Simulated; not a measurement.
**TiH2: single points about a listed cell**

How do energy, forces, pressure and gap of TiH2 change under swapped elements, distortions that keep the symmetry? Each case is one self-consistent run.

Computed with an electronic-structure code (DFT PBEsol, scalar-relativistic, plane waves, PAW, unless a step's input says otherwise).

2 further runs of the same task are left out: 1 that didn't finish, 1 set aside as unsound or not needed.

## (1) The system as given

The structure is tetragonal, space group I4/mmm (No. 139). Conventional cell: a = 3.193 Å, b = 3.193 Å, c = 4.267 Å, α = 90.00°, β = 90.00°, γ = 90.00°. Around Ti (site symmetry 4/mmm) lie 8 H at 1.92 Å. Around H (site symmetry -4m2) lie 4 Ti at 1.92 Å.

Structure file:

```cif
data_structure
_symmetry_space_group_name_H-M 'P 1'
_symmetry_Int_Tables_number 1
_cell_length_a 3.1064
_cell_length_b 3.1064
_cell_length_c 3.1064
_cell_angle_alpha 118.146
_cell_angle_beta 118.146
_cell_angle_gamma 93.243
_cell_volume 21.75
loop_
_atom_site_label
_atom_site_type_symbol
_atom_site_fract_x
_atom_site_fract_y
_atom_site_fract_z
_atom_site_occupancy
Ti1 Ti 0.00000 0.00000 0.00000 1
H1 H 0.75000 0.25000 0.50000 1
H2 H 0.25000 0.75000 0.50000 1
```

The structure comes from the Crystallography Open Database.

## (2) One element swapped: Ti → V, first probe

The change: V takes all sites of Ti, and lengths are scaled by 0.981 as a first guess of the size; strain xx, yy, zz, yz, xz, xy = +0.0, +0.0, +0.0, +0.0, +0.0, +0.0 %.

input.yaml

```yaml
crystal:
  lattice:
    - [-1.5655911128, 1.5655911128, 2.0921945751]
    - [1.5655911128, -1.5655911128, 2.0921945751]
    - [1.5655911128, 1.5655911128, -2.0921945751]
  atoms:
    - { symbol: V, position: [0.0, 0.0, 0.0], spin: 2.0 }
    - { symbol: H, position: [0.75, 0.25, 0.5] }
    - { symbol: H, position: [0.25, 0.75, 0.5] }
basis:
  ecutwfc: 420
kpoints:
  mp_grid: { grid: [8, 8, 8] }
hamiltonian:
  xc: pbesol
scf:
  occupations: { method: gaussian, width: 0.1 }
  lower_state_search: "off"
output:
  forces: true
  stress: true
  eigenvalues: true
  populations: true
magnetization:
  spin_polarized: true
```

Command:

```console
> dft run input.yaml --threads 1 --pin off --max-ram 1331MiB --backend cpu --events-out ev --progress --plain --runs-dir out
```

Log:

```text
[... 57 lines left out ...]
SCF 1 converged in 25 iterations: F = -2917.257225 eV  dr2 = 4.50e-13
SCF converged after 25 iterations
Magnetization: -0.0000 μB (7.5000 up, 7.5000 down)
Absolute magnetization: 0.0000 μB (∫|ρ↑−ρ↓|, with the PAW one-centre terms)
Spin contamination: 0.0000 ħ² per cell (⟨S²⟩ above its minimum at these occupations)
Per-site moments (μB) at R_I (Å): [(-6.172143082744809e-6, 0.7767053041237225), (-7.484997248125206e-9, 0.7767053041237225), (-7.484997347268182e-9, 0.7767053041237225)]
Free energy (F): -2917.257225 eV
Harris-Foulkes:  -2917.257225 eV  (|F-HF|=2.73e-12)
Internal energy: -2917.246161 eV  (E = F + TS)
E sigma→0 (E₀):  -2917.251693 eV
Entropy (-TS):   -0.011063 eV (-3.688 meV/atom)
Fermi energy:    12.140575 eV
--- Per-component energies (eV) ---
  E_band       = -204.999160
  E_kinetic    = 362.496702
  E_local      = -1124.640727  (includes V_loc(G=0)·N_el)
  E_nonlocal   = -41.268765
  E_hartree    = 492.578039
  E_xc         = -147.138443
  E_vxc        = -187.902315  (∫ρ·V_xc dr)
  E_paw        = -1087.512716  (= ΣΔE_a)
  E_vpaw       = -198.838120  (= ΣTr[D̂ρ^β])
  E_aug_tail   = -0.002009  (compensation charges beyond the density's cutoff)
  E_ewald      = -1371.907921
  E_core_change = 0.149679  (= ΣΔE_core)
  E_smearing   = -0.011063  (= −TS)
  E_closure    = -0.000000  (closes the sum)
  Σ components = -2917.257225   (vs F -2917.257225, Δ=0.00e0)
--- Forces (eV/Å), atoms counted from 1 ---
  atom   1  V     -0.00000000     0.00000000     0.00000000
  atom   2  H      0.00000000     0.00000000     0.00000000
  atom   3  H     -0.00000000     0.00000000     0.00000000
  max |Σ_I F_I| component: 1.08e-18 eV/Å
--- Stress (GPa, compression-positive) ---
      -21.288515       0.000000       0.000000
        0.000000     -21.288515      -0.000000
        0.000000       0.000000     -13.380097
  P = ⅓ Tr σ = -18.6524 GPa (-186.524 kbar)
--- Band table (eV; the first three rows and the last of 118) ---
  k-point 0 ↑: bands = ["-52.2161", "-26.0446", "-26.0446", "-26.0368", "1.1441", "11.1634", "11.1634", "11.4130", "12.6185", "12.9601", "13.3527", "27.3282", "28.4156"]
  k-point 1 ↑: bands = ["-52.2091", "-26.0854", "-26.0551", "-26.0516", "1.6392", "9.6219", "11.4168", "11.6067", "12.3275", "12.9844", "15.1215", "24.6318", "26.2840"]
  k-point 2 ↑: bands = ["-52.1923", "-26.1816", "-26.0872", "-26.0803", "3.0296", "7.8548", "11.3194", "12.1384", "12.1719", "13.2089", "17.3669", "21.8381", "23.2803"]
  k-point 58 ↓: bands = ["-52.1608", "-26.3043", "-26.1552", "-26.1552", "5.8285", "7.2197", "8.8655", "13.5742", "13.5922", "13.5922", "18.9681", "19.1195", "19.1195"]
--- Löwdin populations: 3 sites ---
  site symbol       q [e]    m [muB]
     0      V     12.4768    -0.0000
     1      H      1.2082     0.0000
     2      H      1.2082     0.0000
  spilling = 0.007121 (of n_electrons = 15.000000)
```

It took 11 s on 1 thread of an x86-64 CPU, shared host; peak memory 0.32 GiB.

By site:

```csv
atom,Löwdin electrons
V1,12.48
H2,1.21
H3,1.21
```

## (3) Substitution of an element: Ti → V

input.yaml

```yaml
crystal:
  lattice:
    - [-1.5655911128, 1.5655911128, 2.0921945751]
    - [1.5655911128, -1.5655911128, 2.0921945751]
    - [1.5655911128, 1.5655911128, -2.0921945751]
  atoms:
    - { symbol: V, position: [0.0, 0.0, 0.0] }
    - { symbol: H, position: [0.75, 0.25, 0.5] }
    - { symbol: H, position: [0.25, 0.75, 0.5] }
basis:
  ecutwfc: 420
kpoints:
  mp_grid: { grid: [18, 18, 18] }
hamiltonian:
  xc: pbesol
scf:
  occupations: { method: gaussian, width: 0.1 }
output:
  forces: true
  stress: true
  eigenvalues: true
```

Command:

```console
> dft run input.yaml --threads 1 --pin off --max-ram 1331MiB --backend cpu --events-out ev --progress --plain --runs-dir out
```

Log:

```text
Warning: RAYON_NUM_THREADS=1 ignored (pool sized by the plan → 1); use --threads N
Engine: dft, x86_64-unknown-linux-gnu
Pseudopotentials: kind: paw
Pseudopotential: V, paw, valence charge 13, recommended cutoff 420 eV (normal), V.paw
Pseudopotential: H, paw, valence charge 1, recommended cutoff 420 eV (normal), H.paw
Functional definition: PBEsol
  exchange = pbesol_x
  correlation = pbesol_c
Crystal: 3 atoms, lattice volume = 20.513 Å³
Basis set: ecut = 420 eV, 395 PW (Γ), exchange–correlation on 48×48×48 points (8 copies of the dense FFT grid, shifted against one another)
Bands: 12, of which v1, the nominal top of the filled ones, is band 8 counted from 1 (7 counted from 0)
Symmetry: 16 space group operations
Space group: I4/mmm (ITA 139), of the structure as read, at distance tolerance 2.7e-5 Å
k-points: 480 of 5832
Non-local potential: V, projectors of the file, l = 0: 3, l = 1: 2, l = 2: 3, l = 3: 1
Non-local potential: H, projectors of the file, l = 0: 2, l = 1: 1
PAW form: soft (Blöchl's): semilocal exchange-correlation on the pseudo side does not see the compensation charge
PAW frozen core: V, regenerated for the run's functional, and the local potential with it (the file was generated under x = pbe(κ = 0.804, μ = 0.2195149727645171), c = pbe(β = 0.06672455060314922))
PAW one-centre angular grid: V, 590 points (default); XC on 64 Gauss nodes
PAW one-centre angular grid: H, 110 points (default); XC on 64 Gauss nodes
Initial density: superposition of atomic densities (neutral atoms: chi_scale 0, normalization atom), corrected by the library's trained network
Initial wavefunctions: pseudopotential atomic-orbital guess
Functional: x = pbesol(κ = 0.804, μ = 0.12345679012345678), c = pbesol(β = 0.046)
SCF iter   1: F=—  HF=-2917.268067 eV  |F-HF|=—  |Δ(HF+E_count)|=         —  Δρ=1.01e-2  dr2=1.04e-2  ethr=1.77e-3  ⟨swp⟩=4.1  Hψ=26964  notcnv=0
preconditioner: auto → none  [metal: Δε(μ)=0.003 eV  Ē_g=7.443 eV  σ=0.100 eV  W_gap=0.02  n_scr=8 (ndim 8)  ℏωp=21.7 eV  f_vac=0.000  D(μ)=1.61/eV (n_scr^D=14)  sad-step TF]
SCF iter   2: F=—  HF=-2917.265643 eV  |F-HF|=—  |Δ(HF+E_count)|=   2.42e-3  Δρ=5.14e-3  dr2=2.88e-3  ethr=6.96e-5  ⟨swp⟩=2.0  Hψ=10832  notcnv=0  defer=1
SCF iter   3: F=—  HF=-2917.264833 eV  |F-HF|=—  |Δ(HF+E_count)|=   8.10e-4  Δρ=7.19e-4  dr2=5.82e-5  ethr=1.92e-5  ⟨swp⟩=2.3  Hψ=6992  notcnv=0  defer=1
SCF iter   4: F=—  HF=-2917.264815 eV  |F-HF|=—  |Δ(HF+E_count)|=   1.84e-5  Δρ=1.82e-4  dr2=2.63e-6  ethr=3.88e-7  ⟨swp⟩=2.4  Hψ=7918  notcnv=0  defer=1
SCF iter   5: F=—  HF=-2917.264814 eV  |F-HF|=—  |Δ(HF+E_count)|=   8.03e-7  Δρ=3.65e-5  dr2=1.24e-7  ethr=1.75e-8  ⟨swp⟩=2.2  Hψ=9123  notcnv=0  defer=1
SCF iter   6: F=-2917.264814 eV  HF=-2917.264814 eV  |F-HF|=7.02e-10  |Δ(HF+E_count)|=   1.19e-7  Δρ=2.67e-6  dr2=9.65e-10  ethr=6.67e-10  ⟨swp⟩=5.3  Hψ=24000  notcnv=0
SCF 1 converged in 6 iterations: F = -2917.264814 eV  dr2 = 9.65e-10
SCF converged after 6 iterations
Free energy (F): -2917.264814 eV
Harris-Foulkes:  -2917.264814 eV  (|F-HF|=7.02e-10)
Internal energy: -2917.256717 eV  (E = F + TS)
E sigma→0 (E₀):  -2917.260765 eV
Entropy (-TS):   -0.008097 eV (-2.699 meV/atom)
Fermi energy:    12.127629 eV
--- Per-component energies (eV) ---
  E_band       = -204.999944
  E_kinetic    = 362.498590
  E_local      = -1124.659904  (includes V_loc(G=0)·N_el)
  E_nonlocal   = -41.271720
  E_hartree    = 492.591011
  E_xc         = -147.140614
  E_vxc        = -187.905268  (∫ρ·V_xc dr)
  E_paw        = -1087.513829  (= ΣΔE_a)
  E_vpaw       = -198.842990  (= ΣTr[D̂ρ^β])
  E_aug_tail   = -0.002009  (compensation charges beyond the density's cutoff)
  E_ewald      = -1371.907921
  E_core_change = 0.149679  (= ΣΔE_core)
  E_smearing   = -0.008097  (= −TS)
  E_closure    = 0.000000  (closes the sum)
  Σ components = -2917.264814   (vs F -2917.264814, Δ=0.00e0)
--- Forces (eV/Å), atoms counted from 1 ---
  atom   1  V     -0.00000000     0.00000000     0.00000000
  atom   2  H      0.00000000     0.00000000     0.00000000
  atom   3  H      0.00000000     0.00000000     0.00000000
  max |Σ_I F_I| component: 1.95e-18 eV/Å
--- Stress (GPa, compression-positive) ---
      -21.696326      -0.000000       0.000000
       -0.000000     -21.696326       0.000000
        0.000000       0.000000     -12.906977
  P = ⅓ Tr σ = -18.7665 GPa (-187.665 kbar)
--- Band table (eV; the first three rows and the last of 480) ---
  k-point 0: bands = ["-52.2155", "-26.0449", "-26.0449", "-26.0342", "1.1447", "11.1641", "11.1641", "11.4136", "12.6174", "12.9619", "13.3543", "27.3281"]
  k-point 1: bands = ["-52.2140", "-26.0534", "-26.0471", "-26.0373", "1.2438", "10.6980", "11.2145", "11.4519", "12.5724", "12.9545", "13.8686", "26.2851"]
  k-point 2: bands = ["-52.2099", "-26.0775", "-26.0533", "-26.0461", "1.5371", "9.8434", "11.3647", "11.5667", "12.3962", "12.9726", "14.8578", "24.9523"]
  k-point 479: bands = ["-52.1601", "-26.3018", "-26.1555", "-26.1555", "5.8296", "7.2205", "8.8665", "13.5730", "13.5932", "13.5932", "18.9693", "19.1194"]
```

It took 14 s on 1 thread of an x86-64 CPU, shared host; peak memory 0.43 GiB.

## (4) Changed: mp_grid.shift [0.5, 0.5, 0.5], chi_scale 0.3

input.yaml: that of step 3 with these lines changed.

```diff
@@ -12,3 +12,3 @@
 kpoints:
-  mp_grid: { grid: [18, 18, 18] }
+  mp_grid: { grid: [18, 18, 18], shift: [0.5, 0.5, 0.5] }
 hamiltonian:
@@ -17,5 +17,6 @@
   occupations: { method: gaussian, width: 0.1 }
+  initial_density: { chi_scale: 0.3 }
 output:
   forces: true
+  eigenvalues: true
   stress: true
-  eigenvalues: true
```

Command:

```console
> dft run input.yaml --threads 1 --pin off --max-ram 1331MiB --backend cpu --events-out ev --progress --plain --runs-dir out
```

Log:

```text
Warning: RAYON_NUM_THREADS=1 ignored (pool sized by the plan → 1); use --threads N
[... 7 set-up lines as earlier in the session ...]
Crystal: 3 atoms, lattice volume = 20.513 Å³
Basis set: ecut = 420 eV, 395 PW (Γ), exchange–correlation on 48×48×48 points (8 copies of the dense FFT grid, shifted against one another)
Bands: 12, of which v1, the nominal top of the filled ones, is band 8 counted from 1 (7 counted from 0)
[... 2 set-up lines as earlier in the session ...]
k-points: 475 of 5832
[... 6 set-up lines as earlier in the session ...]
Initial density: superposition of atomic densities (chi_scale 0.3, normalization cell, long waves kept (reshape's long-wave potential 0.00 eV rms))
[... 2 set-up lines as earlier in the session ...]
SCF iter   1: F=—  HF=-2917.977142 eV  |F-HF|=—  |Δ(HF+E_count)|=         —  Δρ=1.19e-1  dr2=2.45e0  ethr=3.10e-3  ⟨swp⟩=4.0  Hψ=26884  notcnv=0
preconditioner: auto → none  [metal: Δε(μ)=0.003 eV  Ē_g=8.178 eV  σ=0.100 eV  W_gap=0.01  n_scr=8 (ndim 8)  ℏωp=21.7 eV  f_vac=0.000  D(μ)=1.52/eV (n_scr^D=14)  sad-step TF]
SCF iter   2: F=—  HF=-2917.491239 eV  |F-HF|=—  |Δ(HF+E_count)|=   4.86e-1  Δρ=6.44e-2  dr2=7.88e-1  ethr=3.10e-3  ⟨swp⟩=3.0  Hψ=14992  notcnv=0  defer=104
SCF iter   3: F=—  HF=-2917.265055 eV  |F-HF|=—  |Δ(HF+E_count)|=   2.26e-1  Δρ=4.88e-3  dr2=4.85e-3  ethr=3.10e-3  ⟨swp⟩=2.1  Hψ=9481  notcnv=0  defer=104
SCF iter   4: F=—  HF=-2917.264659 eV  |F-HF|=—  |Δ(HF+E_count)|=   3.95e-4  Δρ=1.12e-3  dr2=1.32e-4  ethr=3.23e-5  ⟨swp⟩=2.0  Hψ=12626  notcnv=0  defer=93
SCF iter   5: F=—  HF=-2917.264697 eV  |F-HF|=—  |Δ(HF+E_count)|=   3.81e-5  Δρ=1.90e-4  dr2=3.81e-6  ethr=8.79e-7  ⟨swp⟩=2.9  Hψ=8629  notcnv=0  defer=93
SCF iter   6: F=—  HF=-2917.264693 eV  |F-HF|=—  |Δ(HF+E_count)|=   4.75e-6  Δρ=8.56e-5  dr2=8.01e-7  ethr=2.54e-8  ⟨swp⟩=2.5  Hψ=9159  notcnv=0  defer=93
SCF iter   7: F=-2917.264692 eV  HF=-2917.264692 eV  |F-HF|=1.31e-8  |Δ(HF+E_count)|=   3.21e-7  Δρ=9.51e-6  dr2=1.84e-8  ethr=6.67e-10  ⟨swp⟩=3.4  Hψ=20422  notcnv=0
SCF 1 converged in 7 iterations: F = -2917.264692 eV  dr2 = 1.84e-8
SCF converged after 7 iterations
Free energy (F): -2917.264692 eV
Harris-Foulkes:  -2917.264692 eV  (|F-HF|=1.31e-8)
Internal energy: -2917.256415 eV  (E = F + TS)
E sigma→0 (E₀):  -2917.260553 eV
Entropy (-TS):   -0.008278 eV (-2.759 meV/atom)
Fermi energy:    12.127694 eV
--- Per-component energies (eV) ---
  E_band       = -204.998569
  E_kinetic    = 362.498444
  E_local      = -1124.656313  (includes V_loc(G=0)·N_el)
  E_nonlocal   = -41.272239
  E_hartree    = 492.587967
  E_xc         = -147.140649
  E_vxc        = -187.905311  (∫ρ·V_xc dr)
  E_paw        = -1087.513374  (= ΣΔE_a)
  E_vpaw       = -198.842899  (= ΣTr[D̂ρ^β])
  E_aug_tail   = -0.002009  (compensation charges beyond the density's cutoff)
  E_ewald      = -1371.907921
  E_core_change = 0.149679  (= ΣΔE_core)
  E_smearing   = -0.008278  (= −TS)
  E_closure    = -0.000000  (closes the sum)
  Σ components = -2917.264692   (vs F -2917.264692, Δ=0.00e0)
--- Forces (eV/Å), atoms counted from 1 ---
  atom   1  V     -0.00000000     0.00000000     0.00000000
  atom   2  H      0.00000000     0.00000000     0.00000000
  atom   3  H     -0.00000000     0.00000000     0.00000000
  max |Σ_I F_I| component: 1.73e-18 eV/Å
--- Stress (GPa, compression-positive) ---
      -21.681677       0.000000       0.000000
        0.000000     -21.681677      -0.000000
        0.000000       0.000000     -12.930052
  P = ⅓ Tr σ = -18.7645 GPa (-187.645 kbar)
--- Band table (eV; the first three rows and the last of 475) ---
  k-point 0: bands = ["-52.2135", "-26.0557", "-26.0479", "-26.0375", "1.2712", "10.6241", "11.2229", "11.4139", "12.5806", "12.9422", "13.9973", "26.1008"]
  k-point 1: bands = ["-52.2094", "-26.0809", "-26.0542", "-26.0448", "1.5635", "9.7915", "11.3654", "11.5581", "12.4093", "12.9646", "14.9304", "24.8251"]
  k-point 2: bands = ["-52.2031", "-26.1174", "-26.0638", "-26.0578", "2.0388", "8.9469", "11.5849", "11.7554", "12.0974", "13.0413", "15.9541", "23.6187"]
  k-point 474: bands = ["-52.1601", "-26.2990", "-26.1584", "-26.1544", "5.8352", "7.2031", "8.9038", "13.5178", "13.5758", "13.6603", "18.3015", "18.9756"]
```

Run time: 14 s. Hardware: 1 thread of an x86-64 CPU, shared host; peak memory 0.41 GiB.

```csv
run,ending,energy change,pressure (GPa),gap (eV),force (eV/Å),cycles,time
step 3,converged,0,-18.8,0.00,0.00,6,14 s
variant,converged,0.0 meV/atom,-18.8,0.00,0.00,7,14 s
```

Changing the k-point mesh and start hardly moves the energy: 0.0 meV/atom.

## (5) A distortion that keeps the symmetry

The change: strain xx, yy, zz, yz, xz, xy = -4.0, -4.0, -2.5, +0.0, +0.0, +0.0 %.

input.yaml

```yaml
crystal:
  lattice:
    - [-1.53340632, 1.53340632, 2.08118658]
    - [1.53340632, -1.53340632, 2.08118658]
    - [1.53340632, 1.53340632, -2.08118658]
  atoms:
    - { symbol: Ti, position: [0.0, 0.0, 0.0] }
    - { symbol: H, position: [0.75, 0.25, 0.5] }
    - { symbol: H, position: [0.25, 0.75, 0.5] }
basis:
  ecutwfc: 420
kpoints:
  mp_grid: { grid: [18, 18, 18] }
hamiltonian:
  xc: pbesol
scf:
  occupations: { method: gaussian, width: 0.1 }
output:
  forces: true
  stress: true
  eigenvalues: true
```

Command:

```console
> dft run input.yaml --threads 1 --pin off --max-ram 1331MiB --backend cpu --events-out ev --progress --plain --runs-dir out
```

Log:

```text
Warning: RAYON_NUM_THREADS=1 ignored (pool sized by the plan → 1); use --threads N
[... 2 set-up lines as earlier in the session ...]
Pseudopotential: Ti, paw, valence charge 12, recommended cutoff 420 eV (normal), Ti.paw
[... 4 set-up lines as earlier in the session ...]
Crystal: 3 atoms, lattice volume = 19.574 Å³
Basis set: ecut = 420 eV, 371 PW (Γ), exchange–correlation on 48×48×48 points (8 copies of the dense FFT grid, shifted against one another)
Bands: 11, of which v1, the nominal top of the filled ones, is band 7 counted from 1 (6 counted from 0)
[... 2 set-up lines as earlier in the session ...]
k-points: 480 of 5832
Non-local potential: Ti, projectors of the file, l = 0: 3, l = 1: 2, l = 2: 3, l = 3: 1
[... 2 set-up lines as earlier in the session ...]
PAW frozen core: Ti, regenerated for the run's functional, and the local potential with it (the file was generated under x = pbe(κ = 0.804, μ = 0.2195149727645171), c = pbe(β = 0.06672455060314922))
PAW one-centre angular grid: Ti, 590 points (default); XC on 64 Gauss nodes
[... 4 set-up lines as earlier in the session ...]
SCF iter   1: F=—  HF=-2506.871494 eV  |F-HF|=—  |Δ(HF+E_count)|=         —  Δρ=1.09e-2  dr2=1.30e-2  ethr=1.77e-3  ⟨swp⟩=4.2  Hψ=27055  notcnv=0
preconditioner: auto → none  [metal: Δε(μ)=0.007 eV  Ē_g=7.545 eV  σ=0.100 eV  W_gap=0.04  n_scr=8 (ndim 8)  ℏωp=20.6 eV  f_vac=0.000  D(μ)=1.42/eV (n_scr^D=14)  sad-step TF]
SCF iter   2: F=—  HF=-2506.868264 eV  |F-HF|=—  |Δ(HF+E_count)|=   3.23e-3  Δρ=6.02e-3  dr2=4.36e-3  ethr=9.26e-5  ⟨swp⟩=1.8  Hψ=9576  notcnv=0
SCF iter   3: F=—  HF=-2506.866897 eV  |F-HF|=—  |Δ(HF+E_count)|=   1.37e-3  Δρ=1.17e-3  dr2=2.39e-4  ethr=3.12e-5  ⟨swp⟩=2.0  Hψ=6127  notcnv=0
SCF iter   4: F=—  HF=-2506.866825 eV  |F-HF|=—  |Δ(HF+E_count)|=   7.25e-5  Δρ=3.72e-4  dr2=2.10e-5  ethr=1.71e-6  ⟨swp⟩=2.1  Hψ=8065  notcnv=0
SCF iter   5: F=—  HF=-2506.866820 eV  |F-HF|=—  |Δ(HF+E_count)|=   5.00e-6  Δρ=9.51e-5  dr2=1.27e-6  ethr=1.50e-7  ⟨swp⟩=3.0  Hψ=8629  notcnv=0
SCF iter   6: F=-2506.866820 eV  HF=-2506.866820 eV  |F-HF|=1.31e-8  |Δ(HF+E_count)|=   1.76e-7  Δρ=1.31e-5  dr2=2.37e-8  ethr=7.14e-10  ⟨swp⟩=3.1  Hψ=21428  notcnv=0
SCF 1 converged in 6 iterations: F = -2506.866820 eV  dr2 = 2.37e-8
SCF converged after 6 iterations
Free energy (F): -2506.866820 eV
Harris-Foulkes:  -2506.866820 eV  (|F-HF|=1.31e-8)
Internal energy: -2506.859562 eV  (E = F + TS)
E sigma→0 (E₀):  -2506.863191 eV
Entropy (-TS):   -0.007257 eV (-2.419 meV/atom)
Fermi energy:    13.341590 eV
--- Per-component energies (eV) ---
  E_band       = -153.249992
  E_kinetic    = 305.976495
  E_local      = -826.475900  (includes V_loc(G=0)·N_el)
  E_nonlocal   = 11.646678
  E_hartree    = 338.281339
  E_xc         = -117.545487
  E_vxc        = -148.803314  (∫ρ·V_xc dr)
  E_paw        = -1023.787788  (= ΣΔE_a)
  E_vpaw       = -172.149120  (= ΣTr[D̂ρ^β])
  E_aug_tail   = -0.002481  (compensation charges beyond the density's cutoff)
  E_ewald      = -1195.091803
  E_core_change = 0.139384  (= ΣΔE_core)
  E_smearing   = -0.007257  (= −TS)
  E_closure    = 0.000000  (closes the sum)
  Σ components = -2506.866820   (vs F -2506.866820, Δ=0.00e0)
--- Forces (eV/Å), atoms counted from 1 ---
  atom   1  Ti    -0.00000000     0.00000000     0.00000000
  atom   2  H     -0.00000000    -0.00000000     0.00000000
  atom   3  H     -0.00000000     0.00000000     0.00000000
  max |Σ_I F_I| component: 4.34e-19 eV/Å
--- Stress (GPa, compression-positive) ---
       12.302962       0.000000       0.000000
        0.000000      12.302962      -0.000000
        0.000000       0.000000      10.236006
  P = ⅓ Tr σ = 11.6140 GPa (116.140 kbar)
--- Band table (eV; the first three rows and the last of 480) ---
  k-point 0: bands = ["-43.4473", "-19.5741", "-19.5741", "-19.5507", "2.3385", "12.9721", "12.9721", "13.1919", "14.1935", "14.9091", "15.2569"]
  k-point 1: bands = ["-43.4438", "-19.5926", "-19.5788", "-19.5567", "2.4500", "12.1789", "13.0342", "13.2422", "14.8381", "15.0645", "15.2500"]
  k-point 2: bands = ["-43.4336", "-19.6453", "-19.5926", "-19.5741", "2.7785", "11.0814", "13.2195", "13.3935", "14.5643", "15.2890", "16.3850"]
  k-point 479: bands = ["-43.3164", "-20.1125", "-19.7860", "-19.7860", "6.7147", "8.6156", "9.9839", "16.1239", "16.1728", "16.1728", "21.2130"]
```

Run time: 12 s. Hardware: 1 thread of an x86-64 CPU, shared host; peak memory 0.41 GiB.

(Continued in part 2 of 2.)
